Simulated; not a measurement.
# F2H4N2Zr: a spread of methods and bases, part 2 of 2

Gaussian basis; the settings change from run to run. The steps go on from the part before.

**7. HF/ANO-RCC-VTZP**

Options: charge +1, multiplicity 2.

in.yaml

```yaml
crystal:
  periodic: [false, false, false]
  atoms:
    - {symbol: N, position_ang: [-1.407246, 0.845239, -0.416161]}
    - {symbol: Zr, position_ang: [0.457602, 0.057629, -0.549299]}
    - {symbol: N, position_ang: [0.776434, -0.931564, 1.187157]}
    - {symbol: F, position_ang: [0.513871, -1.143110, -2.042778]}
    - {symbol: F, position_ang: [1.717686, 1.486626, -0.762669]}
    - {symbol: H, position_ang: [-2.036923, 0.755706, 0.368268]}
    - {symbol: H, position_ang: [-1.858011, 1.396417, -1.134593]}
    - {symbol: H, position_ang: [0.603132, -1.915787, 1.344447]}
    - {symbol: H, position_ang: [1.233446, -0.551166, 2.005637]}
basis:
  gaussian: {orbitals: ANO-RCC-VTZP}
total_charge: 1
magnetization: {spin_polarized: true, initial_magnetization: 1}
hamiltonian: {xc: {name: HF}}
output: {forces: true}
```

On the command line:

```sh
$ dft run in.yaml --threads 4 --pin off --events-out ev --progress --plain --max-ram 10444MiB
```

The program printed, cut to the lines that bear on the results:

```text
Functional definition: HF
  name "HF"
  cite "Fock, Z. Phys. 61, 126 (1930) doi:10.1007/BF01340294"
  parent pbe
[...]
1571 factors; integrals over basis functions are off by at most 1.0e-3 eV
[...]
mean field -106305.51760400 eV, -3906.6557154793 hartree, gradient 1.4e-5 eV, S^2 0.758766; 1 other end points of the search recorded, 0 dependent functions left out
[...]
reference -106305.51760400 eV, -3906.6557154793 hartree; 38, 37 occupied and 206, 207 virtual orbitals, 1571 factors
Total energy: -106305.51760400 eV, -3906.6557154793 hartree
Relativity: scalar
Atom 0 at    -1.407246     0.845239    -0.416161 Å, force    -4.599731     1.972361     0.266791 eV/Å
Atom 1 at     0.457602     0.057629    -0.549299 Å, force     7.004722    -2.760387    -0.897354 eV/Å
Atom 2 at     0.776434    -0.931564     1.187157 Å, force    -0.402075     0.349060    -0.344272 eV/Å
Atom 3 at     0.513871    -1.143110    -2.042778 Å, force    -0.431631     0.915982     1.134805 eV/Å
Atom 4 at     1.717686     1.486626    -0.762669 Å, force    -1.237387    -0.843061     0.278348 eV/Å
Atom 5 at    -2.036923     0.755706     0.368268 Å, force    -0.131496     0.045845     0.030316 eV/Å
Atom 6 at    -1.858011     1.396417    -1.134593 Å, force    -0.158215     0.064251     0.016098 eV/Å
Atom 7 at     0.603132    -1.915787     1.344447 Å, force     0.134954     0.465907    -0.078626 eV/Å
Atom 8 at     1.233446    -0.551166     2.005637 Å, force    -0.179141    -0.209959    -0.406106 eV/Å
Dipole moment:    -1.588634     0.405748     0.658396 e Å
```

It took 30 s on 4 threads of Arm Neoverse V2, shared host; peak memory 1 GiB.

Largest force 7.582 eV/Å, ⟨S²⟩ 0.759.

**8. B3LYP5/def2-SVPD**

Options: coordinates scaled by 1.12.

in.yaml

```yaml
crystal:
  periodic: [false, false, false]
  atoms:
    - {symbol: N, position_ang: [-1.576115, 0.946668, -0.466100]}
    - {symbol: Zr, position_ang: [0.512514, 0.064545, -0.615215]}
    - {symbol: N, position_ang: [0.869606, -1.043352, 1.329616]}
    - {symbol: F, position_ang: [0.575535, -1.280283, -2.287911]}
    - {symbol: F, position_ang: [1.923808, 1.665021, -0.854189]}
    - {symbol: H, position_ang: [-2.281353, 0.846390, 0.412460]}
    - {symbol: H, position_ang: [-2.080973, 1.563987, -1.270745]}
    - {symbol: H, position_ang: [0.675507, -2.145681, 1.505781]}
    - {symbol: H, position_ang: [1.381459, -0.617306, 2.246313]}
basis:
  gaussian: {orbitals: def2-SVPD}
hamiltonian: {xc: {name: B3LYP5}}
output: {forces: true}
```

Same command.

The program printed, cut to the lines that bear on the results:

```text
Functional definition: B3LYP5
  name "B3LYP5"
  cite "Stephens, Devlin, Chabalowski & Frisch, J. Phys. Chem. 98, 11623 (1994) doi:10.1021/j100096a001"
  cite "Becke, Phys. Rev. A 38, 3098 (1988) doi:10.1103/PhysRevA.38.3098"
  cite "Lee, Yang & Parr, Phys. Rev. B 37, 785 (1988) doi:10.1103/PhysRevB.37.785"
  cite "Vosko, Wilk & Nusair, Can. J. Phys. 58, 1200 (1980) doi:10.1139/p80-159"
[...]
1308 factors; their error is unknown
[...]
mean field -9753.46577255 eV, -358.4332560045 hartree, gradient 2.5e-5 eV, S^2 0.000000; 0 other end points of the search recorded, 0 dependent functions left out
[...]
reference -9753.46610266 eV, -358.4332681361 hartree; 24, 24 occupied and 128, 128 virtual orbitals, 1308 factors
Total energy: -9753.46610266 eV, -358.4332681361 hartree
Atom 0 at    -1.576115     0.946668    -0.466100 Å, force    -0.598424     0.269167     0.008334 eV/Å
Atom 1 at     0.512514     0.064545    -0.615215 Å, force    -0.270623     0.052798     0.148076 eV/Å
Atom 2 at     0.869606    -1.043352     1.329616 Å, force     0.379392    -0.388280     0.441958 eV/Å
Atom 3 at     0.575535    -1.280283    -2.287911 Å, force    -0.099007     2.156592     2.690537 eV/Å
Atom 4 at     1.923808     1.665021    -0.854189 Å, force    -2.264007    -2.573435     0.387987 eV/Å
Atom 5 at    -2.281353     0.846390     0.412460 Å, force     2.220845     0.328585    -2.793950 eV/Å
Atom 6 at    -2.080973     1.563987    -1.270745 Å, force     1.575149    -1.948446     2.557740 eV/Å
Atom 7 at     0.675507    -2.145681     1.505781 Å, force     0.645719     3.470343    -0.548560 eV/Å
Atom 8 at     1.381459    -0.617306     2.246313 Å, force    -1.589044    -1.367325    -2.892122 eV/Å
Dipole moment:    -0.401427    -0.114293     0.611771 e Å
```

Wall time 2.6 s (4 threads of Arm Neoverse V2, shared host); peak memory 0.35 GiB.

Largest force 3.584 eV/Å, dipole 3.56 D.

**9. B2GP-PLYP/def2-TZVPP**

Set apart from the defaults: atoms shaken by 0.03 Å, a grid of angular degree 47.

in.yaml

```yaml
crystal:
  periodic: [false, false, false]
  atoms:
    - {symbol: N, position_ang: [-1.405725, 0.821779, -0.376256]}
    - {symbol: Zr, position_ang: [0.463667, 0.076371, -0.535112]}
    - {symbol: N, position_ang: [0.737754, -0.934564, 1.221373]}
    - {symbol: F, position_ang: [0.492281, -1.148151, -2.052082]}
    - {symbol: F, position_ang: [1.698937, 1.446717, -0.717521]}
    - {symbol: H, position_ang: [-2.061704, 0.736565, 0.370812]}
    - {symbol: H, position_ang: [-1.805687, 1.403950, -1.093631]}
    - {symbol: H, position_ang: [0.631141, -1.902204, 1.350177]}
    - {symbol: H, position_ang: [1.224754, -0.538886, 2.027664]}
basis:
  gaussian: {orbitals: def2-TZVPP, final_grid: {core_spheres: 20, valence_spheres: 16, degree: 47}}
hamiltonian: {xc: {name: B2GP-PLYP}}
output: {forces: true}
```

Same command.

The program printed, cut to the lines that bear on the results:

```text
Functional definition: B2GP-PLYP
  name "B2GP-PLYP"
  cite "Karton, Tarnopolsky, Lamère, Schatz & Martin, J. Phys. Chem. A 112, 12868 (2008) doi:10.1021/jp801805p"
  cite "Becke, Phys. Rev. A 38, 3098 (1988) doi:10.1103/PhysRevA.38.3098"
  cite "Lee, Yang & Parr, Phys. Rev. B 37, 785 (1988) doi:10.1103/PhysRevB.37.785"
[...]
1474 factors; integrals over basis functions are off by at most 9.8e-4 eV
[...]
mean field -9746.54890522 eV, -358.1790658186 hartree, gradient 4.8e-6 eV, S^2 0.000000; 0 other end points of the search recorded, 0 dependent functions left out
4 core orbitals not correlated: weight in the atoms' cores, before any rotation towards them, 1.000 or more for the frozen orbitals, at most 0.000 for the correlated occupied ones
reference -9746.54905848 eV, -358.1790714509 hartree; 20, 20 occupied and 212, 212 virtual orbitals, 1474 factors
second order -40.12408980 eV of doubles, -0.00000000 eV of singles
[...]
Total energy: -9760.99373081 eV, -358.7099033680 hartree
Atom 0 at    -1.405725     0.821779    -0.376256 Å, force     0.067275     0.261664    -0.318047 eV/Å
Atom 1 at     0.463667     0.076371    -0.535112 Å, force    -1.056663    -2.217387     0.089354 eV/Å
Atom 2 at     0.737754    -0.934564     1.221373 Å, force     0.547193     1.683558    -0.066595 eV/Å
Atom 3 at     0.492281    -1.148151    -2.052082 Å, force     0.062513     0.368476     0.387118 eV/Å
Atom 4 at     1.698937     1.446717    -0.717521 Å, force     1.220928     1.434585    -0.204161 eV/Å
Atom 5 at    -2.061704     0.736565     0.370812 Å, force    -0.256348    -0.069710     0.334555 eV/Å
Atom 6 at    -1.805687     1.403950    -1.093631 Å, force    -0.133795     0.108106    -0.094117 eV/Å
Atom 7 at     0.631141    -1.902204     1.350177 Å, force    -0.176530    -1.303177     0.246100 eV/Å
Atom 8 at     1.224754    -0.538886     2.027664 Å, force    -0.274572    -0.266115    -0.374206 eV/Å
Dipole moment:    -0.201275     0.034476     0.442368 e Å
```

Wall time 20 s (4 threads of Arm Neoverse V2, shared host); peak memory 0.79 GiB.

Largest force 2.458 eV/Å, dipole 2.34 D.

**10. revPBE0/def2-TZVP**

Set apart from the defaults: charge -1, multiplicity 2, coordinates scaled by 0.92.

in.yaml

```yaml
crystal:
  periodic: [false, false, false]
  atoms:
    - {symbol: N, position_ang: [-1.294666, 0.777620, -0.382868]}
    - {symbol: Zr, position_ang: [0.420994, 0.053019, -0.505355]}
    - {symbol: N, position_ang: [0.714319, -0.857039, 1.092185]}
    - {symbol: F, position_ang: [0.472761, -1.051661, -1.879355]}
    - {symbol: F, position_ang: [1.580271, 1.367696, -0.701655]}
    - {symbol: H, position_ang: [-1.873969, 0.695249, 0.338807]}
    - {symbol: H, position_ang: [-1.709371, 1.284703, -1.043826]}
    - {symbol: H, position_ang: [0.554881, -1.762524, 1.236892]}
    - {symbol: H, position_ang: [1.134770, -0.507073, 1.845186]}
basis:
  gaussian: {orbitals: def2-TZVP}
total_charge: -1
magnetization: {spin_polarized: true, initial_magnetization: 1}
hamiltonian: {xc: {name: revPBE0}}
```

Launched as before.

The program printed, cut to the lines that bear on the results:

```text
Functional definition: revPBE0
  name "revPBE0"
  cite "Zhang & Yang, Phys. Rev. Lett. 80, 890 (1998) doi:10.1103/PhysRevLett.80.890"
  cite "Adamo & Barone, J. Chem. Phys. 110, 6158 (1999) doi:10.1063/1.478522"
  cite "Perdew, Burke & Ernzerhof, Phys. Rev. Lett. 77, 3865 (1996) doi:10.1103/PhysRevLett.77.3865"
[...]
1197 factors; their error is unknown
[...]
mean field -9762.55182346 eV, -358.7671622170 hartree, gradient 2.4e-5 eV, S^2 0.750373; 9 other end points of the search recorded, 0 dependent functions left out
reference -9762.55188064 eV, -358.7671643183 hartree; 25, 24 occupied and 163, 164 virtual orbitals, 1197 factors
Total energy: -9762.55188064 eV, -358.7671643183 hartree
```

Run time: 10 s. Hardware: 4 threads of Arm Neoverse V2, shared host; peak memory 0.62 GiB.

⟨S²⟩ 0.750.

**11. All runs side by side**

```tsv
level	charge	multiplicity	geometry	functions	energy (eV)	time
wB97X-V/def2-TZVP	1	2	relaxed	188	-9756.587	92 s
revPBE0/x2c-TZVPPall	0	1	relaxed	259	-106405.644	24 s
B2PLYP/ANO-RCC-VTZP	0	1	relaxed	244	-106395.868	36 s
B97/def2-TZVPD	-1	2	relaxed	230	-9766.639	46 s
revPBE0/def2-mTZVPP	0	1	relaxed	149	-9765.619	1.9 s
HF/ANO-RCC-VTZP	1	2	relaxed	244	-106305.518	30 s
B3LYP5/def2-SVPD	0	1	scaled	152	-9753.466	2.6 s
B2GP-PLYP/def2-TZVPP	0	1	shaken	236	-9760.994	20 s
revPBE0/def2-TZVP	-1	2	scaled	188	-9762.552	10 s
```

**12. Summary of results**

What follows sums up all 2 parts.

| quantity | value |
| --- | --- |
| runs | 9 |
| quickest | revPBE0/def2-mTZVPP, 1.9 s |
| slowest | wB97X-V/def2-TZVP, 92 s |
| spread of total energies, same state and geometry | 96640.0 eV |
| dipole, same state and geometry | 2.70 to 2.78 D |

What this shows: wB97X-V/def2-TZVP took 48 times as long as revPBE0/def2-mTZVPP. The jobs differ in tasks and options as well as level. Total energies at one charge and spin differ by 96640 eV between levels, so only differences within one level mean anything. Some of these runs are scalar-relativistic and others not, which shifts the totals of all-electron atoms past neon by eV; core potentials, where a basis has them, take the core out of the total altogether. At the PBE0-D4/def2-TZVP geometry and in the same state, runs without warnings or point charges leave forces up to 0.51 eV/Å (revPBE0/def2-mTZVPP), against 3.6 eV/Å where the atoms were moved. At that geometry and state the dipole changes by 3 % between the lowest and highest value.
